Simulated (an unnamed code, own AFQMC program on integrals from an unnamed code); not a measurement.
# C3H8AlClO+ (doublet): quantum Monte Carlo beside coupled cluster as a vertical ion, def2-SVP

How near does AFQMC come to the top of the ladder for C3H8AlClO+ (doublet)?


The runs, in order: CCSD(T) on UHF; PBE (unrestricted); r2SCAN (unrestricted); CCSD(T) on UHF; MP2 on UHF; PBE0 (unrestricted); PBE (unrestricted); r2SCAN (unrestricted); PBE0 (unrestricted); B3LYP (unrestricted); B3LYP (unrestricted); wB97M-V (unrestricted); B2PLYP (unrestricted); wB97M-V (unrestricted); B2PLYP (unrestricted); Phaseless AFQMC, CISD trial on UHF.

1 further run of the same task is left out (it didn't finish).

## 1. The geometry

The geometry is that of the parent species, a PBE0/def2-SVP stationary point (not a proven minimum); the ion is not relaxed.

14 atoms, charge 1, spin multiplicity 2.

Atoms are counted from 1 here; the program's logs count them from 0.

Bond lengths: C1–C2 1.530 Å, C1–H7 1.103 Å, C1–H8 1.101 Å, C1–H9 1.104 Å, C2–C3 1.531 Å, C2–Al4 1.956 Å, C2–H10 1.110 Å, C3–H11 1.103 Å, C3–H12 1.105 Å, C3–H13 1.101 Å, Al4–O5 1.698 Å, Al4–Cl6 2.116 Å, O5–H14 0.958 Å. Angles: C2–C1–H7 111.6°, C2–C1–H8 112.4°, C2–C1–H9 111.1°, H7–C1–H8 107.1°, H7–C1–H9 106.8°, H8–C1–H9 107.5°, C1–C2–C3 112.4°, C1–C2–Al4 113.4°, C1–C2–H10 107.5°, C3–C2–Al4 112.2°, C3–C2–H10 107.6°, Al4–C2–H10 103.0°, C2–C3–H11 111.6°, C2–C3–H12 111.1°, C2–C3–H13 112.4°, H11–C3–H12 106.8°, H11–C3–H13 107.1°, H12–C3–H13 107.6° and more.

## 2. CCSD(T) on UHF

in.yaml reads:

```yaml
crystal:
  periodic: [false, false, false]
  atoms:
    - {symbol: C, position_ang: [-0.091713, 0.085269, 1.711404]}
    - {symbol: C, position_ang: [-0.117549, -0.445197, 0.276320]}
    - {symbol: C, position_ang: [1.264873, -0.892722, -0.205687]}
    - {symbol: Al, position_ang: [-0.981766, 0.773561, -0.986266]}
    - {symbol: O, position_ang: [-0.559172, 0.736790, -2.630767]}
    - {symbol: Cl, position_ang: [-2.484251, 2.129643, -0.368864]}
    - {symbol: H, position_ang: [0.557561, 0.972052, 1.805037]}
    - {symbol: H, position_ang: [-1.091237, 0.377322, 2.069347]}
    - {symbol: H, position_ang: [0.302511, -0.674317, 2.409450]}
    - {symbol: H, position_ang: [-0.782508, -1.333492, 0.259921]}
    - {symbol: H, position_ang: [1.981432, -0.054387, -0.216840]}
    - {symbol: H, position_ang: [1.687100, -1.665737, 0.460844]}
    - {symbol: H, position_ang: [1.239271, -1.309297, -1.224391]}
    - {symbol: H, position_ang: [-0.937453, 1.271311, -3.330607]}
basis:
  gaussian: {orbitals: def2-SVP}
total_charge: 1
magnetization: {spin_polarized: true, initial_magnetization: 1}
correlation: {method: ccsd_t, electrons: outside_noble_gas, hamiltonian_folder: ham}
```

The run is started by

```sh
$ dft run in.yaml --threads 1 --pin off --events-out ev --progress --plain --max-ram 24576MiB --backend cuda --devices 0, --max-vram 18GiB
```

The program printed:

```text
Functional definition: HF
  name "HF"
  cite "Fock, Z. Phys. 61, 126 (1930) doi:10.1007/BF01340294"
  parent pbe
  exchange = exact_x
  correlation = 0
1304 factors; integrals over basis functions are off by at most 1.6e-3 eV
mean field evaluation 1: about -24319.6400 eV, gradient 3.8e1 eV
mean field evaluation 2: about -24319.6489 eV, gradient 3.8e1 eV
mean field evaluation 4: about -24326.2269 eV, gradient 3.8e0 eV
mean field evaluation 8: about -24326.4483 eV, gradient 1.9e-1 eV
mean field evaluation 16: about -24326.2155 eV, gradient 3.8e0 eV
mean field evaluation 32: about -24324.6301 eV, gradient 2.0e0 eV
mean field evaluation 64: about -24325.0809 eV, gradient 8.7e-3 eV
mean field evaluation 96: about -24325.1375 eV, gradient 2.5e0 eV
mean field evaluation 128: about -24324.8280 eV, gradient 2.1e0 eV
mean field evaluation 160: about -24324.6495 eV, gradient 1.0e0 eV
mean field evaluation 192: about -24324.1123 eV, gradient 6.7e-1 eV
mean field -24326.44979599 eV, -893.9805409429 hartree, gradient 5.0e-6 eV, S^2 0.759239; 6 other end points of the search recorded, 0 dependent functions left out
determinant -24326.44979599 eV, -893.9805409429 hartree, with singles and doubles -24349.69156781 eV, -894.8346603031 hartree
determinant -24325.08093889 eV, -893.9302363721 hartree, with singles and doubles -24347.73512529 eV, -894.7627623669 hartree
determinant -24324.68990134 eV, -893.9158660071 hartree, with singles and doubles -24347.99658552 eV, -894.7723708531 hartree
14 core orbitals not correlated: weight in the atoms' cores, before any rotation towards them, 1.000 or more for the frozen orbitals, at most 0.000 for the correlated occupied ones
reference -24326.44979599 eV, -893.9805409429 hartree; 18, 17 occupied and 100, 101 virtual orbitals, 1304 factors
second order -21.48179909 eV of doubles, -0.00000000 eV of singles
cycle   1  -23.24228217 eV  change   -5.1e-4 eV  update   3.1e-3
cycle   2  -23.24251917 eV  change   -2.4e-4 eV  update   2.6e-3
cycle   3  -23.24199483 eV  change    5.2e-4 eV  update   1.8e-3
cycle   4  -23.24280651 eV  change   -8.1e-4 eV  update   1.0e-3
cycle   5  -23.24447753 eV  change   -1.7e-3 eV  update   5.7e-4
cycle   6  -23.24463694 eV  change   -1.6e-4 eV  update   3.4e-4
cycle   7  -23.24426988 eV  change    3.7e-4 eV  update   1.5e-4
cycle   8  -23.24401808 eV  change    2.5e-4 eV  update   7.1e-5
cycle   9  -23.24401961 eV  change   -1.5e-6 eV  update   4.7e-5
cycle  10  -23.24405126 eV  change   -3.2e-5 eV  update   2.7e-5
cycle  11  -23.24407756 eV  change   -2.6e-5 eV  update   1.5e-5
perturbative correction -0.63578654 eV, -0.0233647245 hartree
Total energy: -24350.32966009 eV, -894.8581097622 hartree
```

Run time: 8.5 s. Hardware: 1 × NVIDIA H100 80GB HBM3 with 1 thread of AMD EPYC 7R13 (Zen 3), shared host; peak host memory 3.7 GiB.

From the report: ⟨S²⟩ of the determinant 0.759 (pure doublet: 0.75); correlation -23.8799 eV; T1 0.018; largest double amplitude 0.03.

This run also writes the integrals to the folder ham.

## 3. PBE (unrestricted)

Changes to in.yaml since step 2:

```diff
@@ -21,2 +21,3 @@
 magnetization: {spin_polarized: true, initial_magnetization: 1}
-correlation: {method: ccsd_t, electrons: outside_noble_gas, hamiltonian_folder: ham}
+hamiltonian: {xc: {name: PBE}}
+output: {orbitals: {seedname: orbitals}}
```

The run is started by

```sh
$ dft run in.yaml --threads 1 --pin off --events-out ev --progress --plain --max-ram 8192MiB --backend cpu
```

The program printed:

```text
Functional definition: PBE
  name "PBE"
  cite "Perdew, Burke & Ernzerhof, Phys. Rev. Lett. 77, 3865 (1996) doi:10.1103/PhysRevLett.77.3865"
  parent pbe
  parameter kappa = 0.804
  parameter beta = 0.06672455060314922
  exchange = pbe_x(kappa = kappa, mu = beta*pi^2/3)
  correlation = pbe_c(beta = beta)
1469 factors; their error is unknown
mean field evaluation 1: about -24343.7851 eV, gradient 8.1e1 eV
mean field evaluation 2: about -24100.4542 eV, gradient 2.0e2 eV
mean field evaluation 4: about -24361.9524 eV, gradient 5.1e1 eV
mean field evaluation 8: about -24376.7940 eV, gradient 4.5e0 eV
mean field evaluation 16: about -24376.8871 eV, gradient 3.4e-2 eV
mean field evaluation 32: about -24376.8871 eV, gradient 3.9e-6 eV
mean field -24376.88713387 eV, -895.8340789222 hartree, gradient 3.9e-6 eV, S^2 0.751759; 6 other end points of the search recorded, 0 dependent functions left out
reference -24376.88717817 eV, -895.8340805502 hartree; 32, 31 occupied and 100, 101 virtual orbitals, 1469 factors
Total energy: -24376.88717817 eV, -895.8340805502 hartree
```

It took 14 s on 1 thread of AMD EPYC 7R13 (Zen 3), shared host; peak memory 3.7 GiB.

From the report: ⟨S²⟩ of the determinant 0.752 (pure doublet: 0.75).

## 4. r2SCAN (unrestricted)

Changes to in.yaml since step 3:

```diff
@@ -21,3 +21,2 @@
 magnetization: {spin_polarized: true, initial_magnetization: 1}
-hamiltonian: {xc: {name: PBE}}
-output: {orbitals: {seedname: orbitals}}
+hamiltonian: {xc: {name: r2SCAN}}
```

Launched as before.

The program printed:

```text
Functional definition: r2SCAN
  name "r2SCAN"
  cite "Furness, Kaplan, Ning, Perdew & Sun, J. Phys. Chem. Lett. 11, 8208 (2020) doi:10.1021/acs.jpclett.0c02405"
  cite "Furness, Kaplan, Ning, Perdew & Sun, J. Phys. Chem. Lett. 11, 9248 (2020) doi:10.1021/acs.jpclett.0c03077"
  parent r2scan
  parameter k0 = 0.174
  parameter k1 = 0.065
  parameter a1 = 4.9479
  exchange = r2scan_x(k0 = k0, k1 = k1, a1 = a1)
  correlation = r2scan_c
1469 factors; their error is unknown
mean field evaluation 1: about -24359.7754 eV, gradient 7.4e1 eV
mean field evaluation 2: about -24214.9977 eV, gradient 1.7e2 eV
mean field evaluation 4: about -24375.9044 eV, gradient 4.6e1 eV
mean field evaluation 8: about -24388.0657 eV, gradient 1.6e0 eV
mean field evaluation 16: about -24388.0156 eV, gradient 6.8e-3 eV
mean field evaluation 32: about -24385.1285 eV, gradient 1.7e1 eV
mean field -24388.01557465 eV, -896.2430415776 hartree, gradient 8.6e-6 eV, S^2 0.753894; 8 other end points of the search recorded, 0 dependent functions left out
reference -24388.01558827 eV, -896.2430420782 hartree; 32, 31 occupied and 100, 101 virtual orbitals, 1469 factors
Total energy: -24388.01558827 eV, -896.2430420782 hartree
```

Wall time 30 s (1 thread of AMD EPYC 7R13 (Zen 3), shared host); peak memory 3.7 GiB.

From the report: ⟨S²⟩ of the determinant 0.754 (pure doublet: 0.75).

## 5. CCSD(T) on UHF

Changes to in.yaml since step 4:

```diff
@@ -18,5 +18,5 @@
 basis:
-  gaussian: {orbitals: def2-SVP}
+  gaussian: {orbitals: def2-TZVPP}
 total_charge: 1
 magnetization: {spin_polarized: true, initial_magnetization: 1}
-hamiltonian: {xc: {name: r2SCAN}}
+correlation: {method: ccsd_t, electrons: outside_noble_gas}
```

The run is started by

```sh
$ dft run in.yaml --threads 1 --pin off --events-out ev --progress --plain --max-ram 24576MiB --backend cuda --devices 0, --max-vram 18GiB
```

The program printed:

```text
Functional definition: HF
  name "HF"
  cite "Fock, Z. Phys. 61, 126 (1930) doi:10.1007/BF01340294"
  parent pbe
  exchange = exact_x
  correlation = 0
1882 factors; integrals over basis functions are off by at most 9.6e-4 eV
mean field evaluation 1: about -24331.3104 eV, gradient 4.3e1 eV
mean field evaluation 2: about -24331.3141 eV, gradient 4.3e1 eV
mean field evaluation 4: about -24339.0318 eV, gradient 4.4e0 eV
mean field evaluation 8: about -24339.2952 eV, gradient 2.2e-1 eV
mean field evaluation 16: about -24331.3096 eV, gradient 4.3e1 eV
mean field evaluation 32: about -24338.9996 eV, gradient 4.7e0 eV
mean field evaluation 64: about -24337.9036 eV, gradient 9.4e-2 eV
mean field evaluation 96: about -24337.7218 eV, gradient 1.6e0 eV
mean field evaluation 128: about -24337.8394 eV, gradient 9.5e-1 eV
mean field evaluation 160: about -24337.7247 eV, gradient 1.2e0 eV
mean field evaluation 192: about -24335.4133 eV, gradient 1.1e1 eV
mean field evaluation 224: about -24337.9040 eV, gradient 2.0e-4 eV
mean field -24339.29778965 eV, -894.4526960009 hartree, gradient 2.6e-6 eV, S^2 0.760081; 6 other end points of the search recorded, 0 dependent functions left out
determinant -24339.29778965 eV, -894.4526960009 hartree, with singles and doubles -24368.36115828 eV, -895.5207550984 hartree
determinant -24337.90396765 eV, -894.4014739872 hartree, with singles and doubles -24366.32738931 eV, -895.4460154671 hartree
determinant -24337.53165055 eV, -894.3877915862 hartree, with singles and doubles -24366.55784683 eV, -895.4544846250 hartree
14 core orbitals not correlated: weight in the atoms' cores, before any rotation towards them, 1.000 or more for the frozen orbitals, at most 0.000 for the correlated occupied ones
reference -24339.29778965 eV, -894.4526960009 hartree; 18, 17 occupied and 288, 289 virtual orbitals, 1882 factors
second order -27.17790354 eV of doubles, -0.00000000 eV of singles
cycle   1  -28.72992200 eV  change    -2.0e0 eV  update   3.2e-2
cycle   2  -28.79103517 eV  change   -6.1e-2 eV  update   7.8e-3
cycle   3  -28.79160448 eV  change   -5.7e-4 eV  update   4.4e-3
cycle   4  -28.79297452 eV  change   -1.4e-3 eV  update   2.3e-3
cycle   5  -28.79431492 eV  change   -1.3e-3 eV  update   1.5e-3
cycle   6  -28.79538158 eV  change   -1.1e-3 eV  update   9.1e-4
cycle   7  -28.79572179 eV  change   -3.4e-4 eV  update   5.1e-4
cycle   8  -28.79577459 eV  change   -5.3e-5 eV  update   3.5e-4
cycle   9  -28.79562353 eV  change    1.5e-4 eV  update   1.8e-4
cycle  10  -28.79549198 eV  change    1.3e-4 eV  update   1.0e-4
cycle  11  -28.79550667 eV  change   -1.5e-5 eV  update   4.2e-5
cycle  12  -28.79552260 eV  change   -1.6e-5 eV  update   2.4e-5
perturbative correction -1.14960950 eV, -0.0422473698 hartree
Total energy: -24369.24292174 eV, -895.5531593079 hartree
```

It took 37 s on 1 × NVIDIA H100 80GB HBM3 with 1 thread of AMD EPYC 7R13 (Zen 3), shared host; peak host memory 3.7 GiB.

From the report: ⟨S²⟩ of the determinant 0.760 (pure doublet: 0.75); correlation -29.9451 eV; T1 0.017; largest double amplitude 0.02.

## 6. MP2 on UHF

Changes to in.yaml since step 5:

```diff
@@ -18,5 +18,5 @@
 basis:
-  gaussian: {orbitals: def2-TZVPP}
+  gaussian: {orbitals: "def2-QZVPP.json"}
 total_charge: 1
 magnetization: {spin_polarized: true, initial_magnetization: 1}
-correlation: {method: ccsd_t, electrons: outside_noble_gas}
+correlation: {method: mp2, electrons: outside_noble_gas}
```

The command is unchanged.

The program printed:

```text
Functional definition: HF
  name "HF"
  cite "Fock, Z. Phys. 61, 126 (1930) doi:10.1007/BF01340294"
  parent pbe
  exchange = exact_x
  correlation = 0
3600 factors; integrals over basis functions are off by at most 8.9e-4 eV
mean field evaluation 1: about -24331.4260 eV, gradient 4.5e1 eV
mean field evaluation 2: about -24331.4291 eV, gradient 4.5e1 eV
mean field evaluation 4: about -24339.8144 eV, gradient 4.6e0 eV
mean field evaluation 8: about -24340.0943 eV, gradient 2.4e-1 eV
mean field evaluation 16: about -24338.4824 eV, gradient 4.7e0 eV
mean field evaluation 32: about -24339.5509 eV, gradient 7.4e0 eV
mean field -24340.09715584 eV, -894.4820721667 hartree, gradient 2.6e-6 eV, S^2 0.760210; 5 other end points of the search recorded, 0 dependent functions left out
14 core orbitals not correlated: weight in the atoms' cores, before any rotation towards them, 1.000 or more for the frozen orbitals, at most 0.000 for the correlated occupied ones
reference -24340.09715584 eV, -894.4820721667 hartree; 18, 17 occupied and 576, 577 virtual orbitals, 3600 factors
second order -29.23696182 eV of doubles, -0.00000000 eV of singles
Total energy: -24369.33411766 eV, -895.5565106961 hartree
```

Run time: 13 s. Hardware: 1 × NVIDIA H100 80GB HBM3 with 1 thread of AMD EPYC 7R13 (Zen 3), shared host; peak host memory 3.7 GiB.

From the report: ⟨S²⟩ of the determinant 0.760 (pure doublet: 0.75).

## 7. PBE0 (unrestricted)

Changes to in.yaml since step 6:

```diff
@@ -18,5 +18,6 @@
 basis:
-  gaussian: {orbitals: "def2-QZVPP.json"}
+  gaussian: {orbitals: def2-SVP}
 total_charge: 1
 magnetization: {spin_polarized: true, initial_magnetization: 1}
-correlation: {method: mp2, electrons: outside_noble_gas}
+hamiltonian: {xc: {name: PBE0}}
+output: {orbitals: {seedname: orbitals}}
```

The run is started by

```sh
$ dft run in.yaml --threads 1 --pin off --events-out ev --progress --plain --max-ram 8192MiB --backend cpu
```

The program printed:

```text
Functional definition: PBE0
  name "PBE0"
  cite "Adamo & Barone, J. Chem. Phys. 110, 6158 (1999) doi:10.1063/1.478522"
  cite "Perdew, Burke & Ernzerhof, Phys. Rev. Lett. 77, 3865 (1996) doi:10.1103/PhysRevLett.77.3865"
  parent pbe
  parameter a = 0.25
  parameter kappa = 0.804
  parameter beta = 0.06672455060314922
  exchange = (1 - a)*pbe_x(kappa = kappa, mu = beta*pi^2/3) + a*exact_x
  correlation = pbe_c(beta = beta)
1304 factors; integrals over basis functions are off by at most 1.6e-3 eV
mean field evaluation 1: about -24355.5577 eV, gradient 6.8e1 eV
mean field evaluation 2: about -24275.2768 eV, gradient 1.4e2 eV
mean field evaluation 4: about -24373.4309 eV, gradient 2.8e1 eV
mean field evaluation 8: about -24378.7198 eV, gradient 4.1e-1 eV
mean field evaluation 16: about -24378.9974 eV, gradient 3.6e-2 eV
mean field evaluation 32: about -24378.9976 eV, gradient 5.6e-5 eV
mean field -24378.99755326 eV, -895.9116354044 hartree, gradient 2.0e-5 eV, S^2 0.754187; 4 other end points of the search recorded, 0 dependent functions left out
reference -24378.99758560 eV, -895.9116365927 hartree; 32, 31 occupied and 100, 101 virtual orbitals, 1304 factors
Total energy: -24378.99758560 eV, -895.9116365927 hartree
```

It took 14 s on 1 thread of AMD EPYC 7R13 (Zen 3), shared host; peak memory 3.7 GiB.

From the report: ⟨S²⟩ of the determinant 0.754 (pure doublet: 0.75).

## 8. PBE (unrestricted)

Changes to in.yaml since step 7:

```diff
@@ -18,6 +18,6 @@
 basis:
-  gaussian: {orbitals: def2-SVP}
+  gaussian: {orbitals: def2-TZVP}
 total_charge: 1
 magnetization: {spin_polarized: true, initial_magnetization: 1}
-hamiltonian: {xc: {name: PBE0}}
+hamiltonian: {xc: {name: PBE}}
 output: {orbitals: {seedname: orbitals}}
```

The run is started by

```sh
$ dft run in.yaml --threads 1 --pin off --events-out ev --progress --plain --max-ram 24576MiB --backend cuda --devices 0, --max-vram 18GiB
```

The program printed:

```text
Functional definition: PBE
  name "PBE"
  cite "Perdew, Burke & Ernzerhof, Phys. Rev. Lett. 77, 3865 (1996) doi:10.1103/PhysRevLett.77.3865"
  parent pbe
  parameter kappa = 0.804
  parameter beta = 0.06672455060314922
  exchange = pbe_x(kappa = kappa, mu = beta*pi^2/3)
  correlation = pbe_c(beta = beta)
1558 factors; their error is unknown
mean field evaluation 1: about -24350.5571 eV, gradient 9.3e1 eV
mean field evaluation 2: about -23983.4849 eV, gradient 2.4e2 eV
mean field evaluation 4: about -24381.0856 eV, gradient 4.1e1 eV
mean field evaluation 8: about -24389.5197 eV, gradient 4.9e0 eV
mean field evaluation 16: about -24389.6759 eV, gradient 3.8e-1 eV
mean field evaluation 32: about -24389.6763 eV, gradient 2.4e-4 eV
mean field evaluation 64: about -24389.6035 eV, gradient 1.1e0 eV
mean field -24389.67630740 eV, -896.3040723805 hartree, gradient 5.3e-6 eV, S^2 0.752035; 8 other end points of the search recorded, 0 dependent functions left out
reference -24389.67635351 eV, -896.3040740752 hartree; 32, 31 occupied and 214, 215 virtual orbitals, 1558 factors
Total energy: -24389.67635351 eV, -896.3040740752 hartree
```

It took 5.5 s on 1 × NVIDIA H100 80GB HBM3 with 1 thread of AMD EPYC 7R13 (Zen 3), shared host; peak host memory 3.7 GiB.

From the report: ⟨S²⟩ of the determinant 0.752 (pure doublet: 0.75).

## 9. r2SCAN (unrestricted)

Changes to in.yaml since step 8:

```diff
@@ -21,3 +21,2 @@
 magnetization: {spin_polarized: true, initial_magnetization: 1}
-hamiltonian: {xc: {name: PBE}}
-output: {orbitals: {seedname: orbitals}}
+hamiltonian: {xc: {name: r2SCAN}}
```

Launched as before.

The program printed:

```text
Functional definition: r2SCAN
  name "r2SCAN"
  cite "Furness, Kaplan, Ning, Perdew & Sun, J. Phys. Chem. Lett. 11, 8208 (2020) doi:10.1021/acs.jpclett.0c02405"
  cite "Furness, Kaplan, Ning, Perdew & Sun, J. Phys. Chem. Lett. 11, 9248 (2020) doi:10.1021/acs.jpclett.0c03077"
  parent r2scan
  parameter k0 = 0.174
  parameter k1 = 0.065
  parameter a1 = 4.9479
  exchange = r2scan_x(k0 = k0, k1 = k1, a1 = a1)
  correlation = r2scan_c
1558 factors; their error is unknown
mean field evaluation 1: about -24367.2150 eV, gradient 8.5e1 eV
mean field evaluation 2: about -24112.7242 eV, gradient 2.1e2 eV
mean field evaluation 4: about -24395.2333 eV, gradient 3.3e1 eV
mean field evaluation 8: about -24400.5545 eV, gradient 5.7e0 eV
mean field evaluation 16: about -24400.7476 eV, gradient 3.1e-2 eV
mean field evaluation 32: about -24400.7476 eV, gradient 1.8e-5 eV
mean field -24400.74756707 eV, -896.7109336689 hartree, gradient 1.8e-5 eV, S^2 0.754496; 8 other end points of the search recorded, 0 dependent functions left out
reference -24400.74758317 eV, -896.7109342607 hartree; 32, 31 occupied and 214, 215 virtual orbitals, 1558 factors
Total energy: -24400.74758317 eV, -896.7109342607 hartree
```

Wall time 7 s (1 × NVIDIA H100 80GB HBM3 with 1 thread of AMD EPYC 7R13 (Zen 3), shared host); peak host memory 3.7 GiB.

From the report: ⟨S²⟩ of the determinant 0.754 (pure doublet: 0.75).

## 10. PBE0 (unrestricted)

Changes to in.yaml since step 9:

```diff
@@ -21,2 +21,3 @@
 magnetization: {spin_polarized: true, initial_magnetization: 1}
-hamiltonian: {xc: {name: r2SCAN}}
+hamiltonian: {xc: {name: PBE0}}
+output: {orbitals: {seedname: orbitals}}
```

The command is unchanged.

The program printed:

```text
Functional definition: PBE0
  name "PBE0"
  cite "Adamo & Barone, J. Chem. Phys. 110, 6158 (1999) doi:10.1063/1.478522"
  cite "Perdew, Burke & Ernzerhof, Phys. Rev. Lett. 77, 3865 (1996) doi:10.1103/PhysRevLett.77.3865"
  parent pbe
  parameter a = 0.25
  parameter kappa = 0.804
  parameter beta = 0.06672455060314922
  exchange = (1 - a)*pbe_x(kappa = kappa, mu = beta*pi^2/3) + a*exact_x
  correlation = pbe_c(beta = beta)
1590 factors; their error is unknown
mean field evaluation 1: about -24364.1281 eV, gradient 7.8e1 eV
mean field evaluation 2: about -24253.6358 eV, gradient 1.6e2 eV
mean field evaluation 4: about -24388.2692 eV, gradient 2.4e1 eV
mean field evaluation 8: about -24391.5944 eV, gradient 7.6e-1 eV
mean field evaluation 16: about -24391.6374 eV, gradient 2.4e-2 eV
mean field evaluation 32: about -24391.5059 eV, gradient 2.1e0 eV
mean field -24391.63736533 eV, -896.3761399303 hartree, gradient 5.1e-5 eV, S^2 0.754487; 2 other end points of the search recorded, 0 dependent functions left out
reference -24391.63740009 eV, -896.3761412078 hartree; 32, 31 occupied and 214, 215 virtual orbitals, 1590 factors
Total energy: -24391.63740009 eV, -896.3761412078 hartree
```

It took 4.2 s on 1 × NVIDIA H100 80GB HBM3 with 1 thread of AMD EPYC 7R13 (Zen 3), shared host; peak host memory 3.7 GiB.

From the report: ⟨S²⟩ of the determinant 0.754 (pure doublet: 0.75).

(Part 1 of 2 ends here.)
